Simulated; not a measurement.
# AsO (doublet): PBE, BLYP, r2SCAN, B97M-V, PBE0, B3LYP, wB97M-V over vertical spin and charge gaps, def2-QZVPP

Aim: run AsO (doublet) with these functionals over vertical spin and charge gaps, and hold them against the top wave-function level at the same points.

Method: def2-QZVPP, all electrons in the functionals; program: unnamed code, Gaussian basis.

The runs, in order: PBE, BLYP, r2SCAN, B97M-V, PBE0, B3LYP, wB97M-V, at charge 0, doublet; charge 0, quartet; charge 1, singlet; charge 1, triplet.

8 further runs of the same task are left out: 1 that didn't finish, 7 set aside as unsound or not needed.

## (1) What is computed

The geometry is a PBE0/def2-TZVP stationary point (not a proven minimum). No spin-orbit coupling is included. The filled d shell of As may be among the frozen orbitals whatever the setting's name suggests; the logs give the count.

2 atoms, charge 0, spin multiplicity 2.

Atoms are counted from 1 here; the program's logs count them from 0.

Bond lengths: O1–As2 1.615 Å.

Geometry (Å):

```xyz
2

O     0.0000    0.0000    0.0000
As    0.0000    0.0000    1.6151
```

No dispersion term is added; B97M-V, wB97M-V hold VV10 nonlocal correlation. B3LYP takes the VWN-RPA correlation.

The geometry shown and the zero of energy belong to the point charge 0, doublet. The yardstick, RCCSD(T), and other wave-function levels (R restricted, U unrestricted, valence and pair active spaces) come from earlier runs.

## (2) PBE, charge 0, doublet

in.yaml reads:

```yaml
crystal:
  periodic: [false, false, false]
  atoms:
    - {symbol: O, position_ang: [0.000000, 0.000000, 0.000000]}
    - {symbol: As, position_ang: [0.000000, 0.000000, 1.615100]}
basis:
  gaussian: {orbitals: "def2-QZVPP.json"}
magnetization: {spin_polarized: true, initial_magnetization: 1}
hamiltonian: {xc: {name: PBE}}
output: {orbitals: {seedname: orbitals}}
```

Run with:

```sh
> dft run in.yaml --threads 1 --pin off --events-out ev --progress --plain --max-ram 2393MiB
```

What it wrote (excerpt; [...] marks lines left out):

```text
Functional definition: PBE
  name "PBE"
  cite "Perdew, Burke & Ernzerhof, Phys. Rev. Lett. 77, 3865 (1996) doi:10.1103/PhysRevLett.77.3865"
  parent pbe
[...]
665 factors; their error is unknown
[...]
mean field -62878.42283255 eV, -2310.7394185706 hartree, gradient 7.8e-6 eV, S^2 0.752539; 1 other end points of the search recorded, 0 dependent functions left out
reference -62878.42286247 eV, -2310.7394196700 hartree; 21, 20 occupied and 125, 126 virtual orbitals, 665 factors
Total energy: -62878.42286247 eV, -2310.7394196700 hartree
```

It took 1.5 s on 1 thread of AMD EPYC 9B45, shared host.

From the report: ⟨S²⟩ of the determinant 0.753 (pure doublet: 0.75).

## (3) PBE, charge 0, quartet

in.yaml: that of step 2 with these lines changed.

```diff
@@ -7,3 +7,3 @@
   gaussian: {orbitals: "def2-QZVPP.json"}
-magnetization: {spin_polarized: true, initial_magnetization: 1}
+magnetization: {spin_polarized: true, initial_magnetization: 3}
 hamiltonian: {xc: {name: PBE}}
```

Same command.

What it wrote (excerpt; [...] marks lines left out):

```text
Functional definition: PBE
  name "PBE"
  cite "Perdew, Burke & Ernzerhof, Phys. Rev. Lett. 77, 3865 (1996) doi:10.1103/PhysRevLett.77.3865"
  parent pbe
[...]
665 factors; their error is unknown
[...]
mean field -62874.70472294 eV, -2310.6027805624 hartree, gradient 2.0e-6 eV, S^2 3.753769; 12 other end points of the search recorded, 0 dependent functions left out
reference -62874.70475415 eV, -2310.6027817095 hartree; 22, 19 occupied and 124, 127 virtual orbitals, 665 factors
Total energy: -62874.70475415 eV, -2310.6027817095 hartree
```

Wall time 6.5 s (1 thread of AMD EPYC 9B45, shared host); peak memory 0.26 GiB.

From the report: ⟨S²⟩ of the determinant 3.754 (pure quartet: 3.75).

From charge 0, doublet: +358.7 kJ/mol.

## (4) PBE, charge 1, singlet

in.yaml: that of step 3 with these lines changed.

```diff
@@ -7,3 +7,4 @@
   gaussian: {orbitals: "def2-QZVPP.json"}
-magnetization: {spin_polarized: true, initial_magnetization: 3}
+total_charge: 1
+magnetization: {spin_polarized: true, initial_magnetization: 0}
 hamiltonian: {xc: {name: PBE}}
```

Same command.

What it wrote (excerpt; [...] marks lines left out):

```text
Functional definition: PBE
  name "PBE"
  cite "Perdew, Burke & Ernzerhof, Phys. Rev. Lett. 77, 3865 (1996) doi:10.1103/PhysRevLett.77.3865"
  parent pbe
[...]
665 factors; their error is unknown
[...]
mean field -62870.11276708 eV, -2310.4340292970 hartree, gradient 2.0e-5 eV, S^2 0.000000; 0 other end points of the search recorded, 0 dependent functions left out
reference -62870.11279588 eV, -2310.4340303554 hartree; 20, 20 occupied and 126, 126 virtual orbitals, 665 factors
Total energy: -62870.11279588 eV, -2310.4340303554 hartree
```

Run time: 1.1 s. Hardware: 1 thread of AMD EPYC 9B45, shared host.

From the report: ⟨S²⟩ of the determinant 0.000 (pure singlet: 0.00).

From charge 0, doublet: +801.8 kJ/mol.

## (5) PBE, charge 1, triplet

in.yaml: that of step 4 with these lines changed.

```diff
@@ -8,3 +8,3 @@
 total_charge: 1
-magnetization: {spin_polarized: true, initial_magnetization: 0}
+magnetization: {spin_polarized: true, initial_magnetization: 2}
 hamiltonian: {xc: {name: PBE}}
```

The command is unchanged.

What it wrote (excerpt; [...] marks lines left out):

```text
Functional definition: PBE
  name "PBE"
  cite "Perdew, Burke & Ernzerhof, Phys. Rev. Lett. 77, 3865 (1996) doi:10.1103/PhysRevLett.77.3865"
  parent pbe
[...]
665 factors; their error is unknown
[...]
mean field -62866.15962284 eV, -2310.2887539261 hartree, gradient 6.9e-6 eV, S^2 2.005335; 11 other end points of the search recorded, 0 dependent functions left out
reference -62866.15965521 eV, -2310.2887551153 hartree; 21, 19 occupied and 125, 127 virtual orbitals, 665 factors
Total energy: -62866.15965521 eV, -2310.2887551153 hartree
```

Wall time 7 s (1 thread of AMD EPYC 9B45, shared host); peak memory 0.29 GiB.

From the report: ⟨S²⟩ of the determinant 2.005 (pure triplet: 2.00).

From charge 0, doublet: +1183.2 kJ/mol.

## (6) BLYP, charge 0, doublet

in.yaml reads:

```yaml
crystal:
  periodic: [false, false, false]
  atoms:
    - {symbol: O, position_ang: [0.000000, 0.000000, 0.000000]}
    - {symbol: As, position_ang: [0.000000, 0.000000, 1.615100]}
basis:
  gaussian: {orbitals: "def2-QZVPP.json"}
magnetization: {spin_polarized: true, initial_magnetization: 1}
hamiltonian: {xc: {name: BLYP}}
```

The command is unchanged.

What it wrote (excerpt; [...] marks lines left out):

```text
Functional definition: BLYP
  name "BLYP"
  cite "Becke, Phys. Rev. A 38, 3098 (1988) doi:10.1103/PhysRevA.38.3098"
  cite "Lee, Yang & Parr, Phys. Rev. B 37, 785 (1988) doi:10.1103/PhysRevB.37.785"
[...]
665 factors; their error is unknown
[...]
mean field -62891.02185554 eV, -2311.2024241253 hartree, gradient 3.5e-5 eV, S^2 0.751963; 1 other end points of the search recorded, 0 dependent functions left out
reference -62891.02209424 eV, -2311.2024328976 hartree; 21, 20 occupied and 125, 126 virtual orbitals, 665 factors
Total energy: -62891.02209424 eV, -2311.2024328976 hartree
```

Run time: 1.5 s. Hardware: 1 thread of AMD EPYC 9B45, shared host.

From the report: ⟨S²⟩ of the determinant 0.752 (pure doublet: 0.75).

## (7) BLYP, charge 0, quartet

in.yaml: that of step 6 with these lines changed.

```diff
@@ -7,3 +7,3 @@
   gaussian: {orbitals: "def2-QZVPP.json"}
-magnetization: {spin_polarized: true, initial_magnetization: 1}
+magnetization: {spin_polarized: true, initial_magnetization: 3}
 hamiltonian: {xc: {name: BLYP}}
```

The command is unchanged.

What it wrote (excerpt; [...] marks lines left out):

```text
Functional definition: BLYP
  name "BLYP"
  cite "Becke, Phys. Rev. A 38, 3098 (1988) doi:10.1103/PhysRevA.38.3098"
  cite "Lee, Yang & Parr, Phys. Rev. B 37, 785 (1988) doi:10.1103/PhysRevB.37.785"
[...]
665 factors; their error is unknown
[...]
mean field -62887.20522592 eV, -2311.0621655740 hartree, gradient 3.8e-6 eV, S^2 3.753680; 11 other end points of the search recorded, 0 dependent functions left out
reference -62887.20546198 eV, -2311.0621742490 hartree; 22, 19 occupied and 124, 127 virtual orbitals, 665 factors
Total energy: -62887.20546198 eV, -2311.0621742490 hartree
```

Run time: 6.5 s. Hardware: 1 thread of AMD EPYC 9B45, shared host; peak memory 0.26 GiB.

From the report: ⟨S²⟩ of the determinant 3.754 (pure quartet: 3.75).

From charge 0, doublet: +368.2 kJ/mol.

## (8) BLYP, charge 1, singlet

in.yaml: that of step 7 with these lines changed.

```diff
@@ -7,3 +7,4 @@
   gaussian: {orbitals: "def2-QZVPP.json"}
-magnetization: {spin_polarized: true, initial_magnetization: 3}
+total_charge: 1
+magnetization: {spin_polarized: true, initial_magnetization: 0}
 hamiltonian: {xc: {name: BLYP}}
```

Launched as before.

What it wrote (excerpt; [...] marks lines left out):

```text
Functional definition: BLYP
  name "BLYP"
  cite "Becke, Phys. Rev. A 38, 3098 (1988) doi:10.1103/PhysRevA.38.3098"
  cite "Lee, Yang & Parr, Phys. Rev. B 37, 785 (1988) doi:10.1103/PhysRevB.37.785"
[...]
665 factors; their error is unknown
[...]
mean field -62882.84083143 eV, -2310.9017770345 hartree, gradient 6.0e-5 eV, S^2 0.000000; 0 other end points of the search recorded, 0 dependent functions left out
reference -62882.84106226 eV, -2310.9017855177 hartree; 20, 20 occupied and 126, 126 virtual orbitals, 665 factors
Total energy: -62882.84106226 eV, -2310.9017855177 hartree
```

Run time: 1 s. Hardware: 1 thread of AMD EPYC 9B45, shared host.

From the report: ⟨S²⟩ of the determinant 0.000 (pure singlet: 0.00).

From charge 0, doublet: +789.3 kJ/mol.

## (9) BLYP, charge 1, triplet

in.yaml: that of step 8 with these lines changed.

```diff
@@ -8,3 +8,3 @@
 total_charge: 1
-magnetization: {spin_polarized: true, initial_magnetization: 0}
+magnetization: {spin_polarized: true, initial_magnetization: 2}
 hamiltonian: {xc: {name: BLYP}}
```

Same command.

What it wrote (excerpt; [...] marks lines left out):

```text
Functional definition: BLYP
  name "BLYP"
  cite "Becke, Phys. Rev. A 38, 3098 (1988) doi:10.1103/PhysRevA.38.3098"
  cite "Lee, Yang & Parr, Phys. Rev. B 37, 785 (1988) doi:10.1103/PhysRevB.37.785"
[...]
665 factors; their error is unknown
[...]
mean field -62878.84397228 eV, -2310.7548951700 hartree, gradient 3.0e-6 eV, S^2 2.004829; 11 other end points of the search recorded, 0 dependent functions left out
reference -62878.84420340 eV, -2310.7549036635 hartree; 21, 19 occupied and 125, 127 virtual orbitals, 665 factors
Total energy: -62878.84420340 eV, -2310.7549036635 hartree
```

Wall time 7 s (1 thread of AMD EPYC 9B45, shared host); peak memory 0.29 GiB.

From the report: ⟨S²⟩ of the determinant 2.005 (pure triplet: 2.00).

From charge 0, doublet: +1175.0 kJ/mol.

## (10) r2SCAN, charge 0, doublet

in.yaml reads:

```yaml
crystal:
  periodic: [false, false, false]
  atoms:
    - {symbol: O, position_ang: [0.000000, 0.000000, 0.000000]}
    - {symbol: As, position_ang: [0.000000, 0.000000, 1.615100]}
basis:
  gaussian: {orbitals: "def2-QZVPP.json"}
magnetization: {spin_polarized: true, initial_magnetization: 1}
hamiltonian: {xc: {name: r2SCAN}}
```

Launched as before.

What it wrote (excerpt; [...] marks lines left out):

```text
Functional definition: r2SCAN
  name "r2SCAN"
  cite "Furness, Kaplan, Ning, Perdew & Sun, J. Phys. Chem. Lett. 11, 8208 (2020) doi:10.1021/acs.jpclett.0c02405"
  cite "Furness, Kaplan, Ning, Perdew & Sun, J. Phys. Chem. Lett. 11, 9248 (2020) doi:10.1021/acs.jpclett.0c03077"
  parent r2scan
[...]
665 factors; their error is unknown
[...]
mean field -62888.08611777 eV, -2311.0945377524 hartree, gradient 7.3e-5 eV, S^2 0.755602; 1 other end points of the search recorded, 0 dependent functions left out
reference -62888.08612890 eV, -2311.0945381614 hartree; 21, 20 occupied and 125, 126 virtual orbitals, 665 factors
Total energy: -62888.08612890 eV, -2311.0945381614 hartree
```

Run time: 2.8 s. Hardware: 1 thread of AMD EPYC 9B45, shared host; peak memory 0.25 GiB.

From the report: ⟨S²⟩ of the determinant 0.756 (pure doublet: 0.75).

## (11) r2SCAN, charge 0, quartet

in.yaml: that of step 10 with these lines changed.

```diff
@@ -7,3 +7,3 @@
   gaussian: {orbitals: "def2-QZVPP.json"}
-magnetization: {spin_polarized: true, initial_magnetization: 1}
+magnetization: {spin_polarized: true, initial_magnetization: 3}
 hamiltonian: {xc: {name: r2SCAN}}
```

Same command.

What it wrote (excerpt; [...] marks lines left out):

```text
Functional definition: r2SCAN
  name "r2SCAN"
  cite "Furness, Kaplan, Ning, Perdew & Sun, J. Phys. Chem. Lett. 11, 8208 (2020) doi:10.1021/acs.jpclett.0c02405"
  cite "Furness, Kaplan, Ning, Perdew & Sun, J. Phys. Chem. Lett. 11, 9248 (2020) doi:10.1021/acs.jpclett.0c03077"
  parent r2scan
[...]
665 factors; their error is unknown
[...]
mean field -62884.79421322 eV, -2310.9735624913 hartree, gradient 4.0e-7 eV, S^2 3.764312; 7 other end points of the search recorded, 0 dependent functions left out
reference -62884.79422458 eV, -2310.9735629090 hartree; 22, 19 occupied and 124, 127 virtual orbitals, 665 factors
Total energy: -62884.79422458 eV, -2310.9735629090 hartree
```

Run time: 12 s. Hardware: 1 thread of AMD EPYC 9B45, shared host; peak memory 0.29 GiB.

From the report: ⟨S²⟩ of the determinant 3.764 (pure quartet: 3.75).

From charge 0, doublet: +317.6 kJ/mol.

## (12) r2SCAN, charge 1, singlet

in.yaml: that of step 11 with these lines changed.

```diff
@@ -7,3 +7,4 @@
   gaussian: {orbitals: "def2-QZVPP.json"}
-magnetization: {spin_polarized: true, initial_magnetization: 3}
+total_charge: 1
+magnetization: {spin_polarized: true, initial_magnetization: 0}
 hamiltonian: {xc: {name: r2SCAN}}
```

Same command.

What it wrote (excerpt; [...] marks lines left out):

```text
Functional definition: r2SCAN
  name "r2SCAN"
  cite "Furness, Kaplan, Ning, Perdew & Sun, J. Phys. Chem. Lett. 11, 8208 (2020) doi:10.1021/acs.jpclett.0c02405"
  cite "Furness, Kaplan, Ning, Perdew & Sun, J. Phys. Chem. Lett. 11, 9248 (2020) doi:10.1021/acs.jpclett.0c03077"
  parent r2scan
[...]
665 factors; their error is unknown
[...]
mean field -62879.56073680 eV, -2310.7812357804 hartree, gradient 4.6e-5 eV, S^2 0.000000; 1 other end points of the search recorded, 0 dependent functions left out
reference -62879.56074667 eV, -2310.7812361431 hartree; 20, 20 occupied and 126, 126 virtual orbitals, 665 factors
Total energy: -62879.56074667 eV, -2310.7812361431 hartree
```

Run time: 2.1 s. Hardware: 1 thread of AMD EPYC 9B45, shared host.

From the report: ⟨S²⟩ of the determinant 0.000 (pure singlet: 0.00).

From charge 0, doublet: +822.6 kJ/mol.

## (13) r2SCAN, charge 1, triplet

in.yaml: that of step 12 with these lines changed.

```diff
@@ -8,3 +8,3 @@
 total_charge: 1
-magnetization: {spin_polarized: true, initial_magnetization: 0}
+magnetization: {spin_polarized: true, initial_magnetization: 2}
 hamiltonian: {xc: {name: r2SCAN}}
```

The command is unchanged.

What it wrote (excerpt; [...] marks lines left out):

```text
Functional definition: r2SCAN
  name "r2SCAN"
  cite "Furness, Kaplan, Ning, Perdew & Sun, J. Phys. Chem. Lett. 11, 8208 (2020) doi:10.1021/acs.jpclett.0c02405"
  cite "Furness, Kaplan, Ning, Perdew & Sun, J. Phys. Chem. Lett. 11, 9248 (2020) doi:10.1021/acs.jpclett.0c03077"
  parent r2scan
[...]
665 factors; their error is unknown
[...]
mean field -62876.04273737 eV, -2310.6519516859 hartree, gradient 5.5e-6 eV, S^2 2.012555; 9 other end points of the search recorded, 0 dependent functions left out
reference -62876.04274912 eV, -2310.6519521175 hartree; 21, 19 occupied and 125, 127 virtual orbitals, 665 factors
Total energy: -62876.04274912 eV, -2310.6519521175 hartree
```

Run time: 14 s. Hardware: 1 thread of AMD EPYC 9B45, shared host; peak memory 0.3 GiB.

From the report: ⟨S²⟩ of the determinant 2.013 (pure triplet: 2.00).

From charge 0, doublet: +1162.0 kJ/mol.

## (14) B97M-V, charge 0, doublet

in.yaml reads:

```yaml
crystal:
  periodic: [false, false, false]
  atoms:
    - {symbol: O, position_ang: [0.000000, 0.000000, 0.000000]}
    - {symbol: As, position_ang: [0.000000, 0.000000, 1.615100]}
basis:
  gaussian: {orbitals: "def2-QZVPP.json"}
magnetization: {spin_polarized: true, initial_magnetization: 1}
hamiltonian: {xc: {name: B97M-V}}
```

The command is unchanged.

What it wrote (excerpt; [...] marks lines left out):

```text
Functional definition: B97M-V
  name "B97M-V"
  cite "Mardirossian & Head-Gordon, J. Chem. Phys. 142, 074111 (2015) doi:10.1063/1.4907719"
  cite "Becke, J. Chem. Phys. 107, 8554 (1997) doi:10.1063/1.475007"
  cite "Vydrov & Van Voorhis, J. Chem. Phys. 133, 244103 (2010) doi:10.1063/1.3521275"
  # Of w^i u^j: cxij and so on, Table III.
[...]
  gx(w, u) = cx00 + cx01*u + cx02*u^2 + (cx10 + cx11*u)*w
[...]
  gos(w, u) = cos00 + cos01*u + cos03*u^3 + cos10*w + cos32*w^3*u^2
[...]
      + integral(e_c_pw_mod_opposite_spin*gos(b97_w_opposite, b97_u_opposite)) + vv10(b, c)
665 factors; their error is unknown
[...]
mean field -62877.32108182 eV, -2310.6989299780 hartree, gradient 4.6e-5 eV, S^2 0.755070; 1 other end points of the search recorded, 0 dependent functions left out
reference -62877.32112371 eV, -2310.6989315175 hartree; 21, 20 occupied and 125, 126 virtual orbitals, 665 factors
Total energy: -62877.32112371 eV, -2310.6989315175 hartree
```

Run time: 4.1 s. Hardware: 1 thread of AMD EPYC 9B45, shared host; peak memory 0.3 GiB.

From the report: ⟨S²⟩ of the determinant 0.755 (pure doublet: 0.75).

## (15) B97M-V, charge 0, quartet

in.yaml: that of step 14 with these lines changed.

```diff
@@ -7,3 +7,3 @@
   gaussian: {orbitals: "def2-QZVPP.json"}
-magnetization: {spin_polarized: true, initial_magnetization: 1}
+magnetization: {spin_polarized: true, initial_magnetization: 3}
 hamiltonian: {xc: {name: B97M-V}}
```

Launched as before.

What it wrote (excerpt; [...] marks lines left out):

```text
Functional definition: B97M-V
  name "B97M-V"
  cite "Mardirossian & Head-Gordon, J. Chem. Phys. 142, 074111 (2015) doi:10.1063/1.4907719"
  cite "Becke, J. Chem. Phys. 107, 8554 (1997) doi:10.1063/1.475007"
  cite "Vydrov & Van Voorhis, J. Chem. Phys. 133, 244103 (2010) doi:10.1063/1.3521275"
  # Of w^i u^j: cxij and so on, Table III.
[...]
  gx(w, u) = cx00 + cx01*u + cx02*u^2 + (cx10 + cx11*u)*w
[...]
  gos(w, u) = cos00 + cos01*u + cos03*u^3 + cos10*w + cos32*w^3*u^2
[...]
      + integral(e_c_pw_mod_opposite_spin*gos(b97_w_opposite, b97_u_opposite)) + vv10(b, c)
665 factors; their error is unknown
[...]
mean field -62874.00551130 eV, -2310.5770850085 hartree, gradient 5.7e-6 eV, S^2 3.761593; 7 other end points of the search recorded, 0 dependent functions left out
reference -62874.00555536 eV, -2310.5770866278 hartree; 22, 19 occupied and 124, 127 virtual orbitals, 665 factors
Total energy: -62874.00555536 eV, -2310.5770866278 hartree
```

It took 16 s on 1 thread of AMD EPYC 9B45, shared host; peak memory 0.32 GiB.

From the report: ⟨S²⟩ of the determinant 3.762 (pure quartet: 3.75).

From charge 0, doublet: +319.9 kJ/mol.

## (16) B97M-V, charge 1, singlet

in.yaml: that of step 15 with these lines changed.

```diff
@@ -7,3 +7,4 @@
   gaussian: {orbitals: "def2-QZVPP.json"}
-magnetization: {spin_polarized: true, initial_magnetization: 3}
+total_charge: 1
+magnetization: {spin_polarized: true, initial_magnetization: 0}
 hamiltonian: {xc: {name: B97M-V}}
```

Launched as before.

What it wrote (excerpt; [...] marks lines left out):

```text
Functional definition: B97M-V
  name "B97M-V"
  cite "Mardirossian & Head-Gordon, J. Chem. Phys. 142, 074111 (2015) doi:10.1063/1.4907719"
  cite "Becke, J. Chem. Phys. 107, 8554 (1997) doi:10.1063/1.475007"
  cite "Vydrov & Van Voorhis, J. Chem. Phys. 133, 244103 (2010) doi:10.1063/1.3521275"
  # Of w^i u^j: cxij and so on, Table III.
[...]
  gx(w, u) = cx00 + cx01*u + cx02*u^2 + (cx10 + cx11*u)*w
[...]
  gos(w, u) = cos00 + cos01*u + cos03*u^3 + cos10*w + cos32*w^3*u^2
[...]
      + integral(e_c_pw_mod_opposite_spin*gos(b97_w_opposite, b97_u_opposite)) + vv10(b, c)
665 factors; their error is unknown
[...]
mean field -62868.90529211 eV, -2310.3896554106 hartree, gradient 6.8e-5 eV, S^2 0.000000; 0 other end points of the search recorded, 0 dependent functions left out
reference -62868.90533460 eV, -2310.3896569718 hartree; 20, 20 occupied and 126, 126 virtual orbitals, 665 factors
Total energy: -62868.90533460 eV, -2310.3896569718 hartree
```

It took 2.7 s on 1 thread of AMD EPYC 9B45, shared host.

From the report: ⟨S²⟩ of the determinant 0.000 (pure singlet: 0.00).

From charge 0, doublet: +812.0 kJ/mol.

## (17) B97M-V, charge 1, triplet

in.yaml: that of step 16 with these lines changed.

```diff
@@ -8,3 +8,3 @@
 total_charge: 1
-magnetization: {spin_polarized: true, initial_magnetization: 0}
+magnetization: {spin_polarized: true, initial_magnetization: 2}
 hamiltonian: {xc: {name: B97M-V}}
```

Launched as before.

What it wrote (excerpt; [...] marks lines left out):

```text
Functional definition: B97M-V
  name "B97M-V"
  cite "Mardirossian & Head-Gordon, J. Chem. Phys. 142, 074111 (2015) doi:10.1063/1.4907719"
  cite "Becke, J. Chem. Phys. 107, 8554 (1997) doi:10.1063/1.475007"
  cite "Vydrov & Van Voorhis, J. Chem. Phys. 133, 244103 (2010) doi:10.1063/1.3521275"
  # Of w^i u^j: cxij and so on, Table III.
[...]
  gx(w, u) = cx00 + cx01*u + cx02*u^2 + (cx10 + cx11*u)*w
[...]
  gos(w, u) = cos00 + cos01*u + cos03*u^3 + cos10*w + cos32*w^3*u^2
[...]
      + integral(e_c_pw_mod_opposite_spin*gos(b97_w_opposite, b97_u_opposite)) + vv10(b, c)
665 factors; their error is unknown
[...]
mean field -62865.38989984 eV, -2310.2604671275 hartree, gradient 1.9e-5 eV, S^2 2.009422; 10 other end points of the search recorded, 0 dependent functions left out
reference -62865.38994644 eV, -2310.2604688399 hartree; 21, 19 occupied and 125, 127 virtual orbitals, 665 factors
Total energy: -62865.38994644 eV, -2310.2604688399 hartree
```

Wall time 18 s (1 thread of AMD EPYC 9B45, shared host); peak memory 0.36 GiB.

From the report: ⟨S²⟩ of the determinant 2.009 (pure triplet: 2.00).

From charge 0, doublet: +1151.2 kJ/mol.

[end of part 1 of 2]
